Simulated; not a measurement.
# Ta5As4: element swaps in one structure, part 3 of 3

The structure type of Ta5As4 is kept and its elements are changed: As → N, Ta → V. Wanted are volume, gap and formation energy of each.

DFT r2SCAN, scalar-relativistic, plane waves, PAW.

### 7 Full relaxation (V5N4)

Input file input.yaml:

```yaml
crystal:
  lattice:
    - [-4.013123327, 4.013123327, 1.4338824229]
    - [4.013123327, -4.013123327, 1.4338824229]
    - [4.013123327, 4.013123327, -1.4338824229]
  atoms:
    - { symbol: V, position: [0.0, 0.0, 0.0] }
    - { symbol: V, position: [0.6060223787, 0.2757366606, 0.8817590393] }
    - { symbol: V, position: [0.7242633394, 0.6060223787, 0.3302857182] }
    - { symbol: V, position: [0.3939776213, 0.7242633394, 0.1182409607] }
    - { symbol: V, position: [0.2757366606, 0.3939776213, 0.6697142818] }
    - { symbol: "N", position: [0.7594160733, 0.0852040458, 0.8446201191] }
    - { symbol: "N", position: [0.9147959542, 0.7594160733, 0.6742120275] }
    - { symbol: "N", position: [0.2405839267, 0.9147959542, 0.1553798809] }
    - { symbol: "N", position: [0.0852040458, 0.2405839267, 0.3257879725] }
basis:
  ecutwfc: 500
kpoints:
  mp_grid: { grid: [14, 14, 14] }
hamiltonian:
  xc: r2scan
scf:
  occupations: { method: gaussian, width: 0.1 }
output:
  forces: true
  stress: true
  eigenvalues: true
relax:
  adjacent_minimum: "off"
  f_tol: 0.01
  max_steps: 60
  cell: { stress_tol: 0.1 }
```

Launch:

```
> dft run input.yaml --threads 2 --pin off --max-ram 5120MiB --backend cpu --events-out ev --progress --plain --runs-dir out
```

Output:

```text
Warning: RAYON_NUM_THREADS=2 ignored (pool sized by the plan → 2); use --threads N
basis.fft_grid_basis auto: the FFT boxes are laid along the combinations [[1, 1, 0], [0, 1, 0], [0, 0, 1]] of the cell's own vectors, 2.868, 5.854 and 5.854 Å long. The dense box has 24×45×45 points. Along the cell's own vectors, as sized, it would have 45×45×45, 1.88 times as many. Of the 8 symmetry operations that the crystal satisfies within crystal.symmetry.tolerance (time reversal apart; of a slab, those that keep its plane) the dense box along the cell's own vectors carries 8, and the one as laid loses 6 of those. basis.fft_grid_basis: typed keeps the cell's own vectors: state it where this run's energies or levels are differenced outside the engine with another run's, or held beside a run that keeps those vectors.
Engine: dft, x86_64-unknown-linux-gnu
Pseudopotentials: kind: paw
Pseudopotential: V, paw, valence charge 13, recommended cutoff 500 eV (meta_gga), V.paw
Pseudopotential: N, paw, valence charge 5, recommended cutoff 500 eV (meta_gga), N.paw
Functional definition: r2SCAN
  parameter k0 = 0.174
  parameter k1 = 0.065
  parameter a1 = 4.9479
  exchange = r2scan_x(k0 = k0, k1 = k1, a1 = a1)
  correlation = r2scan_c
Crystal: 9 atoms, lattice volume = 92.372 Å³
Basis set: ecut = 500 eV, 2361 PW (Γ), FFT grids on a1+a2, a2, a3, exchange–correlation on 96×180×180 points (64 copies of the dense FFT grid, shifted against one another)
Bands: 52, of which v1, the nominal top of the filled ones, is band 43 counted from 1 (42 counted from 0)
Symmetry: 8 space group operations
Space group: I4/m (ITA 87), of the structure as read, at distance tolerance 4.5e-5 Å
k-points: 376 of 2744
Non-local potential: V, projectors of the file, l = 0: 3, l = 1: 2, l = 2: 3, l = 3: 1
Non-local potential: N, projectors of the file, l = 0: 2, l = 1: 2, l = 2: 1
PAW form: soft (Blöchl's): semilocal exchange-correlation on the pseudo side does not see the compensation charge
PAW frozen core: V, regenerated for the run's functional (the file was generated under x = pbe(κ = 0.804, μ = 0.2195149727645171), c = pbe(β = 0.06672455060314922))
PAW frozen core: N, regenerated for the run's functional (the file was generated under x = pbe(κ = 0.804, μ = 0.2195149727645171), c = pbe(β = 0.06672455060314922))
PAW one-centre angular grid: V, 590 points (default); XC on 160 Gauss nodes
PAW one-centre angular grid: N, 302 points (default); XC on 160 Gauss nodes
Initial density: superposition of atomic densities (neutral atoms: chi_scale 0, normalization atom), corrected by the library's trained network
Initial wavefunctions: pseudopotential atomic-orbital guess
Functional: x = r2scan, c = r2scan; τ floored in thin density (d = 2e-4 eV/Å³)
SCF iter   1: F=—  HF=-16132.364441 eV  |F-HF|=—  |Δ(HF+E_count)|=         —  Δρ=2.23e-2  dr2=4.31e-1  dr2_τ=6.23e-1  ethr=1.77e-3  ⟨swp⟩=5.5  Hψ=69070  notcnv=0
preconditioner: auto → LDOS  [metal: Δε(μ)=0.000 eV  Ē_g=7.905 eV  σ=0.100 eV  W_gap=0.00  n_scr=28 (ndim 8)  ℏωp=25.9 eV  f_vac=0.058  D(μ)=6.09/eV (n_scr^D=60)  β→1.0]
SCF iter   2: F=—  HF=-16132.771198 eV  |F-HF|=—  |Δ(HF+E_count)|=   4.07e-1  Δρ=1.62e-2  dr2=2.23e-1  dr2_τ=3.03e-2  ethr=5.07e-4  ⟨swp⟩=2.5  Hψ=39760  notcnv=0  defer=724
SCF iter   3: F=—  HF=-16132.737718 eV  |F-HF|=—  |Δ(HF+E_count)|=   3.35e-2  Δρ=2.84e-3  dr2=7.00e-3  dr2_τ=4.95e-4  ethr=2.63e-4  ⟨swp⟩=2.0  Hψ=28602  notcnv=0  defer=724
SCF iter   4: F=—  HF=-16132.738154 eV  |F-HF|=—  |Δ(HF+E_count)|=   4.36e-4  Δρ=8.82e-4  dr2=1.01e-3  dr2_τ=7.05e-5  ethr=8.24e-6  ⟨swp⟩=2.0  Hψ=27437  notcnv=0  defer=724
SCF iter   5: F=—  HF=-16132.737980 eV  |F-HF|=—  |Δ(HF+E_count)|=   1.73e-4  Δρ=3.20e-4  dr2=1.15e-4  dr2_τ=2.65e-6  ethr=1.19e-6  ⟨swp⟩=2.0  Hψ=26390  notcnv=0  defer=724
SCF iter   6: F=—  HF=-16132.737977 eV  |F-HF|=—  |Δ(HF+E_count)|=   3.81e-6  Δρ=9.39e-5  dr2=7.05e-6  dr2_τ=4.17e-7  ethr=1.35e-7  ⟨swp⟩=2.0  Hψ=25512  notcnv=0  defer=724
SCF iter   7: F=—  HF=-16132.737976 eV  |F-HF|=—  |Δ(HF+E_count)|=   2.06e-7  Δρ=3.67e-5  dr2=1.24e-6  dr2_τ=6.45e-8  ethr=8.30e-9  ⟨swp⟩=2.0  Hψ=34183  notcnv=0  defer=724
SCF iter   8: F=—  HF=-16132.737977 eV  |F-HF|=—  |Δ(HF+E_count)|=   4.71e-7  Δρ=9.71e-6  dr2=1.23e-7  dr2_τ=8.42e-9  ethr=1.46e-9  ⟨swp⟩=2.0  Hψ=26009  notcnv=0  defer=724
SCF iter   9: F=-16132.737977 eV  HF=-16132.737977 eV  |F-HF|=6.78e-9  |Δ(HF+E_count)|=   3.97e-8  Δρ=2.56e-6  dr2=4.38e-9  dr2_τ=2.66e-10  ethr=1.18e-10  ⟨swp⟩=11.6  Hψ=73349  notcnv=0
SCF 1 converged in 9 iterations: F = -16132.737977 eV  dr2 = 4.38e-9
relax step   1: F+E_penalty+E_count = -16132.73797684 eV  Δ(F+E_penalty+E_count) = +0.000e0 eV  max|allowed force component| = 3.084e-2 eV/Å  Δτ_max = 0.0000 Å  P = -0.181 GPa  Ω = 92.372 Å³  (9 SCF iters, dr2 threshold 1.00e-7 eV, accepted)
Crystal: 9 atoms, lattice volume = 92.329 Å³
Initial density: handed on by an earlier stage of this run
Initial wavefunctions: those handed on with the density
iter 1 solved again at ethr=2.20e-6 eV; its pass at ethr=3.10e-3 eV (dr2=1.87e-3 eV) is discarded
SCF iter   1: F=—  HF=-16132.738084 eV  |F-HF|=—  |Δ(HF+E_count)|=         —  Δρ=9.26e-4  dr2=1.69e-3  dr2_τ=6.55e-4  ethr=2.20e-6  ⟨swp⟩=1.1  Hψ=76184  notcnv=0
preconditioner: auto → LDOS  [metal: Δε(μ)=0.001 eV  Ē_g=7.711 eV  σ=0.100 eV  W_gap=0.00  n_scr=28 (ndim 8)  ℏωp=25.9 eV  f_vac=0.063  D(μ)=6.17/eV (n_scr^D=60)  β→1.0]
SCF iter   2: F=—  HF=-16132.738312 eV  |F-HF|=—  |Δ(HF+E_count)|=   2.28e-4  Δρ=8.26e-4  dr2=1.19e-3  dr2_τ=5.05e-5  ethr=1.99e-6  ⟨swp⟩=2.0  Hψ=26494  notcnv=0
SCF iter   3: F=—  HF=-16132.738231 eV  |F-HF|=—  |Δ(HF+E_count)|=   8.16e-5  Δρ=1.31e-4  dr2=2.28e-5  dr2_τ=7.42e-7  ethr=1.40e-6  ⟨swp⟩=2.0  Hψ=24313  notcnv=0
SCF iter   4: F=—  HF=-16132.738220 eV  |F-HF|=—  |Δ(HF+E_count)|=   1.08e-5  Δρ=2.30e-5  dr2=2.63e-7  dr2_τ=3.78e-8  ethr=2.68e-8  ⟨swp⟩=2.1  Hψ=26898  notcnv=0
SCF iter   5: F=-16132.738220 eV  HF=-16132.738220 eV  |F-HF|=4.50e-8  |Δ(HF+E_count)|=   1.62e-7  Δρ=9.95e-6  dr2=7.59e-8  dr2_τ=7.73e-9  ethr=1.12e-10  ⟨swp⟩=7.0  Hψ=84640  notcnv=0
SCF 2 converged in 5 iterations: F = -16132.738220 eV  dr2 = 7.59e-8
relax step   2: F+E_penalty+E_count = -16132.73822007 eV  Δ(F+E_penalty+E_count) = -2.432e-4 eV  max|allowed force component| = 1.137e-2 eV/Å  Δτ_max = 0.0013 Å  P = -0.048 GPa  Ω = 92.329 Å³  energy of the carried Pulay correction = +2.591e-5 eV  (5 SCF iters, dr2 threshold 9.48e-8 eV, accepted)
Crystal: 9 atoms, lattice volume = 92.299 Å³
iter 1 solved again at ethr=5.88e-7 eV; its pass at ethr=3.10e-3 eV (dr2=5.00e-4 eV) is discarded
SCF iter   1: F=—  HF=-16132.738256 eV  |F-HF|=—  |Δ(HF+E_count)|=         —  Δρ=4.90e-4  dr2=4.53e-4  dr2_τ=1.68e-4  ethr=5.88e-7  ⟨swp⟩=1.1  Hψ=76203  notcnv=0
preconditioner: auto → LDOS  [metal: Δε(μ)=0.001 eV  Ē_g=7.711 eV  σ=0.100 eV  W_gap=0.01  n_scr=28 (ndim 8)  ℏωp=25.9 eV  f_vac=0.063  D(μ)=6.17/eV (n_scr^D=60)  β→1.0]
SCF iter   2: F=—  HF=-16132.738308 eV  |F-HF|=—  |Δ(HF+E_count)|=   5.15e-5  Δρ=4.30e-4  dr2=3.11e-4  dr2_τ=1.38e-5  ethr=5.33e-7  ⟨swp⟩=2.0  Hψ=26454  notcnv=0
SCF iter   3: F=—  HF=-16132.738286 eV  |F-HF|=—  |Δ(HF+E_count)|=   2.15e-5  Δρ=7.18e-5  dr2=7.07e-6  dr2_τ=2.18e-7  ethr=3.66e-7  ⟨swp⟩=2.0  Hψ=24410  notcnv=0
SCF iter   4: F=—  HF=-16132.738277 eV  |F-HF|=—  |Δ(HF+E_count)|=   9.52e-6  Δρ=1.15e-5  dr2=6.52e-8  dr2_τ=9.01e-9  ethr=8.32e-9  ⟨swp⟩=2.1  Hψ=26825  notcnv=0
SCF iter   5: F=—  HF=-16132.738277 eV  |F-HF|=—  |Δ(HF+E_count)|=   3.46e-8  Δρ=5.01e-6  dr2=1.92e-8  dr2_τ=2.11e-9  ethr=9.50e-12  ⟨swp⟩=7.1  Hψ=86327  notcnv=0
SCF iter   6: F=-16132.738277 eV  HF=-16132.738277 eV  |F-HF|=5.29e-10  |Δ(HF+E_count)|=  2.51e-10  Δρ=8.71e-7  dr2=7.36e-10  dr2_τ=3.63e-11  ethr=9.50e-12  ⟨swp⟩=5.0  Hψ=62345  notcnv=0
SCF 3 converged in 6 iterations: F = -16132.738277 eV  dr2 = 7.36e-10
relax step   3: F+E_penalty+E_count = -16132.73827690 eV  Δ(F+E_penalty+E_count) = -5.683e-5 eV  max|allowed force component| = 3.626e-3 eV/Å  Δτ_max = 0.0009 Å  P = +0.020 GPa  Ω = 92.299 Å³  energy of the carried Pulay correction = +4.478e-5 eV  (6 SCF iters, dr2 threshold 8.08e-9 eV, accepted)
Initial wavefunctions: pseudopotential atomic-orbital guess (no wavefunctions were taken with the density)
iter 1 solved again at ethr=4.94e-7 eV; its pass at ethr=3.10e-3 eV (dr2=4.20e-4 eV) is discarded
SCF iter   1: F=—  HF=-16132.738237 eV  |F-HF|=—  |Δ(HF+E_count)|=         —  Δρ=3.26e-6  dr2=4.49e-9  dr2_τ=2.17e-9  ethr=4.94e-7  ⟨swp⟩=4.0  Hψ=122625  notcnv=0
eigensolver tolerance schedule: the retry pair's looser diagonalisation over-reported the residual by 93651.33 of it (diagonalisation noise at an unbounded share of the residual, at the tolerance the schedule requests for it); recorded, not acted on — ethr = c·dr2/N_el stays at c = 1.0e-1
preconditioner: auto → LDOS  [metal: Δε(μ)=0.000 eV  Ē_g=7.711 eV  σ=0.100 eV  W_gap=0.00  n_scr=28 (ndim 8)  ℏωp=25.9 eV  f_vac=0.063  D(μ)=6.16/eV (n_scr^D=60)  β→1.0]
SCF iter   2: F=—  HF=-16132.738236 eV  |F-HF|=—  |Δ(HF+E_count)|=   1.31e-6  Δρ=3.10e-6  dr2=8.97e-9  dr2_τ=4.91e-10  ethr=5.28e-12  ⟨swp⟩=4.8  Hψ=59826  notcnv=0
SCF iter   3: F=—  HF=-16132.738236 eV  |F-HF|=—  |Δ(HF+E_count)|=   1.06e-9  Δρ=7.55e-7  dr2=3.61e-10  dr2_τ=4.94e-11  ethr=5.28e-12  ⟨swp⟩=2.0  Hψ=34091  notcnv=0
SCF iter   4: F=-16132.738236 eV  HF=-16132.738236 eV  |F-HF|=2.07e-10  |Δ(HF+E_count)|=  9.28e-11  Δρ=5.15e-7  dr2=2.65e-10  dr2_τ=1.22e-11  ethr=1.00e-12  ⟨swp⟩=7.8  Hψ=67715  notcnv=0
SCF 4 converged in 4 iterations: F = -16132.738236 eV  dr2 = 2.65e-10
relax step   4: F+E_penalty+E_count = -16132.73823561 eV  Δ(F+E_penalty+E_count) = +4.129e-5 eV  max|allowed force component| = 3.619e-3 eV/Å  Δτ_max = 0.0000 Å  P = +0.019 GPa  Ω = 92.299 Å³  stress off target by 4.52e-2 GPa  SCF on the basis re-selected at this cell (its energy is not comparable with the rows above)  (4 SCF iters)
basis re-selected at this cell: Δ(F+E_penalty+E_count) = +4.129e-5 eV, ΔP = -0.000 GPa vs the last step (what re-selecting the basis moved, of the pressure what is left beyond the Pulay correction that the steps carried, after the strain that the cell walked since its last selection, with what the two solves' SCF thresholds leave and, on support functions, any second-order correction that the steps lacked; it is no measure of the basis error at this ecutwfc). This SCF's stress stands 4.52e-2 GPa from its target on what of the cell is left free (relax.cell.stress_tol is 1.00e-1 GPa) and its largest allowed force component is 3.62e-3 eV/Å (relax.f_tol is 1.00e-2 eV/Å): within both
SCF converged after 4 iterations
Free energy (F): -16132.738236 eV
Harris-Foulkes:  -16132.738236 eV  (|F-HF|=2.07e-10)
Internal energy: -16132.707419 eV  (E = F + TS)
E sigma→0 (E₀):  -16132.722828 eV
Entropy (-TS):   -0.030816 eV (-3.424 meV/atom)
Fermi energy:    15.932569 eV
--- Per-component energies (eV) ---
  E_band       = -821.382164
  E_kinetic    = 2220.718121
  E_local      = -6935.159384  (includes V_loc(G=0)·N_el)
  E_nonlocal   = -49.084834
  E_hartree    = 3116.422559
  E_xc         = -876.857929
  E_vxc        = -1266.846853  (∫ρ·V_xc dr)
  E_paw        = -6123.870252  (= ΣΔE_a)
  E_vpaw       = -1104.985026  (= ΣTr[D̂ρ^β])
  E_aug_tail   = 0.000936  (compensation charges beyond the density's cutoff)
  E_vtau       = 81.130224  (kinetic-family band-sum trace: ∫τ·v_τ [+ j·A + Jᵃ·Aᵃ] dr)
  E_ewald      = -7483.429474
  E_core_change = -1.447163  (= ΣΔE_core)
  E_smearing   = -0.030816  (= −TS)
  E_closure    = -0.000000  (closes the sum)
  Σ components = -16132.738236   (vs F -16132.738236, Δ=0.00e0)
--- Forces (eV/Å), atoms counted from 1 ---
  atom   1  V     -0.00000000    -0.00000000     0.00000000
  atom   2  V      0.00005381    -0.00193012    -0.00000000
  atom   3  V     -0.00193012    -0.00005381     0.00000000
  atom   4  V     -0.00005381     0.00193012     0.00000000
  atom   5  V      0.00193012     0.00005381     0.00000000
  atom   6  N     -0.00361900    -0.00095136     0.00000000
  atom   7  N     -0.00095136     0.00361900     0.00000000
  atom   8  N      0.00361900     0.00095136    -0.00000000
  atom   9  N      0.00095136    -0.00361900     0.00000000
  max |Σ_I F_I| component: 1.73e-18 eV/Å
--- Stress (GPa, compression-positive) ---
        0.006486      -0.000001      -0.000000
        0.000001       0.006486       0.000000
       -0.000000       0.000000       0.045185
  P = ⅓ Tr σ = 0.0194 GPa (0.194 kbar)
--- Band table (eV; the first three rows and the last of 376) ---
  k-point 0: bands = ["-51.7560", "-51.6830", "-51.6567", "-51.6567", "-50.8653", "-24.7187", "-24.7187", "-24.7007", "-24.5846", "-24.3895", "-24.3737", "-24.3695", "-24.3695", "-24.3096", "-24.3096", "-24.2945", "-24.2747", "-23.5589", "-23.5589", "-23.3421", "-2.1636", "-0.7156", "-0.7156", "-0.6044", "7.5314", "9.2523", "9.5057", "9.5057", "9.9939", "10.7667", "10.7667", "10.9753", "11.1766", "11.1766", "11.2428", "11.3799", "12.0422", "14.5411", "14.8012", "14.8012", "14.9467", "14.9467", "15.2236", "16.4155", "16.5699", "16.7675", "16.8710", "16.9881", "17.1515", "17.6465", "17.6465", "18.1425"]
  k-point 1: bands = ["-51.7553", "-51.6839", "-51.6567", "-51.6565", "-50.8653", "-24.7356", "-24.7177", "-24.6839", "-24.5824", "-24.3960", "-24.3747", "-24.3695", "-24.3624", "-24.3182", "-24.3099", "-24.2869", "-24.2751", "-23.5599", "-23.5589", "-23.3422", "-2.1505", "-0.7467", "-0.7129", "-0.5920", "7.5498", "9.1984", "9.4552", "9.5477", "10.0000", "10.7123", "10.7920", "11.0454", "11.1268", "11.1569", "11.2944", "11.4190", "12.0668", "14.5231", "14.7914", "14.8268", "14.9201", "14.9248", "15.2483", "16.4217", "16.5659", "16.7610", "16.8524", "16.9809", "17.1233", "17.6520", "17.6753", "18.0176"]
  k-point 2: bands = ["-51.7535", "-51.6864", "-51.6567", "-51.6560", "-50.8651", "-24.7571", "-24.7145", "-24.6646", "-24.5744", "-24.4068", "-24.3778", "-24.3695", "-24.3501", "-24.3312", "-24.3107", "-24.2765", "-24.2761", "-23.5628", "-23.5589", "-23.3426", "-2.1122", "-0.8185", "-0.7049", "-0.5749", "7.6022", "9.0924", "9.3315", "9.6166", "10.0144", "10.6135", "10.8581", "11.0586", "11.1073", "11.2059", "11.3672", "11.5029", "12.1310", "14.4620", "14.7637", "14.8573", "14.8783", "14.9024", "15.3055", "16.4262", "16.5450", "16.7321", "16.8055", "16.9726", "17.0576", "17.6667", "17.7406", "17.8366"]
  k-point 375: bands = ["-51.7079", "-51.7039", "-51.7039", "-51.6386", "-50.8634", "-24.7803", "-24.7803", "-24.4972", "-24.4862", "-24.4648", "-24.4559", "-24.4559", "-24.3436", "-24.2943", "-24.2943", "-24.2600", "-24.2575", "-23.5800", "-23.5800", "-23.3480", "-1.3122", "-1.1376", "-1.1376", "-0.7260", "8.1142", "8.2236", "9.3254", "9.3254", "9.6395", "10.6481", "11.1711", "11.1711", "11.2507", "11.2507", "11.6310", "12.6736", "12.9456", "14.3009", "14.4711", "14.4711", "14.7251", "15.3546", "15.7198", "15.7198", "15.9501", "15.9501", "16.3882", "16.5070", "16.6625", "17.0042", "17.7970", "18.2131"]
--- Relaxed structure (3 steps of the walk, 3 accepted, 1 SCFs on fresh bases) ---
  F+E_penalty+E_count = -16132.73823561 eV   max|allowed force component| = 3.619e-3 eV/Å   (the final SCF, on the basis selected at the relaxed cell)
  cell:  # Å, volume = 92.2988 Å³
    - [-4.011905571208517, 4.011905571208517, 1.433621812096447]
    - [4.011905571208517, -4.011905571208517, 1.433621812096447]
    - [4.011905571208517, 4.011905571208517, -1.433621812096447]
  atoms:
    - { symbol: V, position: [2.9034040794642542e-36, 1.5009121105680153e-21, 1.5009121105680363e-21] }
    - { symbol: V, position: [0.6058763442240009, 0.27592120720441665, 0.8817975514284175] }
    - { symbol: V, position: [0.7240787927955832, 0.6058763442240008, 0.32995513701958423] }
    - { symbol: V, position: [0.39412365577599895, 0.7240787927955832, 0.11820244857158232] }
    - { symbol: V, position: [0.27592120720441665, 0.39412365577599906, 0.6700448629804157] }
    - { symbol: N, position: [0.7592087758966558, 0.08531062343506844, 0.844519399331724] }
    - { symbol: N, position: [0.9146893765649318, 0.7592087758966557, 0.6738981524615872] }
    - { symbol: N, position: [0.24079122410334436, 0.9146893765649315, 0.15548060066827613] }
    - { symbol: N, position: [0.08531062343506834, 0.24079122410334436, 0.32610184753841276] }
```

It took 9.5 min on 2 threads of Oxide Virtual Turin-like (Zen 5), shared host; peak memory 1.8 GiB.

Relaxation path:

```
step  energy from step 1 (eV/cell)  largest force component (eV/Å)  pressure (GPa)  volume (Å³)
   1                        0.0000                          0.0308           -0.18        92.37
   2                       -0.0002                          0.0114           -0.05        92.33
   3                       -0.0003                          0.0036            0.02        92.30
   4                       -0.0003                          0.0036            0.02        92.30
```

Step 1 is the start. Step 4 repeats the geometry before it on a plane-wave basis chosen anew for that cell, so its energy need not be comparable with the rows above.

Lengths and angles in the start's conventional setting:

|  | before | after | change |
| --- | --- | --- | --- |
| a (Å) | 8.026 | 8.024 | 0.0 % |
| b (Å) | 8.026 | 8.024 | 0.0 % |
| c (Å) | 2.868 | 2.867 | 0.0 % |
| volume (Å³/atom) | 10.26 | 10.26 | -0.1 % |
| shortest distance (Å) | 1.963 | 1.963 | 0.0 % |
| space group (0.01 Å) | I4/m | I4/m | same |

The run keeps the 8 symmetry operations of the start, so it could not have lowered the symmetry.

### 8 The crystals compared

Lengths are those of the vectors of the cell that was run:

| swap | formula | volume (Å³/atom) | a (Å) | b (Å) | c (Å) | gap (eV) | space group | ΔH_f (eV/atom) |
| --- | --- | --- | --- | --- | --- | --- | --- | --- |
| none | Ta5As4 | 18.52 | 7.163 | 7.163 | 7.163 | metal | I4/m (87) | -0.596 |
| As → N, Ta → V | V5N4 | 10.26 | 5.852 | 5.852 | 5.852 | metal | I4/m (87) | -0.905 |

Lengths are those of the computed cell. Formation energies count from the elements' standard states in the same functional (gases as molecules), at zero temperature and without zero-point motion.

### 9 Summary of results

What follows sums up all 3 parts. Changes of volume or cell count from the first structure of part 1.

| quantity | value |
| --- | --- |
| relaxed cell (conventional) | a = 9.833 Å, b = 9.833 Å, c = 3.448 Å, α = 90.00°, β = 90.00°, γ = 90.00° |
| space group (0.01 Å) | I4/m (No. 87) |
| volume | 18.52 Å³/atom |
| formation energy (elements from runs with the same settings, not shown) | -0.60 eV/atom |
| As → N, Ta → V (V5N4) | 10.26 Å³/atom, gap none (metal), ΔH_f -0.91 eV/atom |

**Reading.** Relaxation raised the volume by 1.3 %. The volume per atom moves by -44.6 % with As → N, Ta → V. Both are metals at this level. V5N4 has the lowest formation energy in this structure (-0.91 eV/atom). A negative value alone does not show stability: other structures and competing compounds were not computed. Starting moments were lost in some runs. The runs treat Ta without spin-orbit coupling. A spin-polarised run here lost its starting moments, which speaks against magnetism, though one start doesn't rule it out.
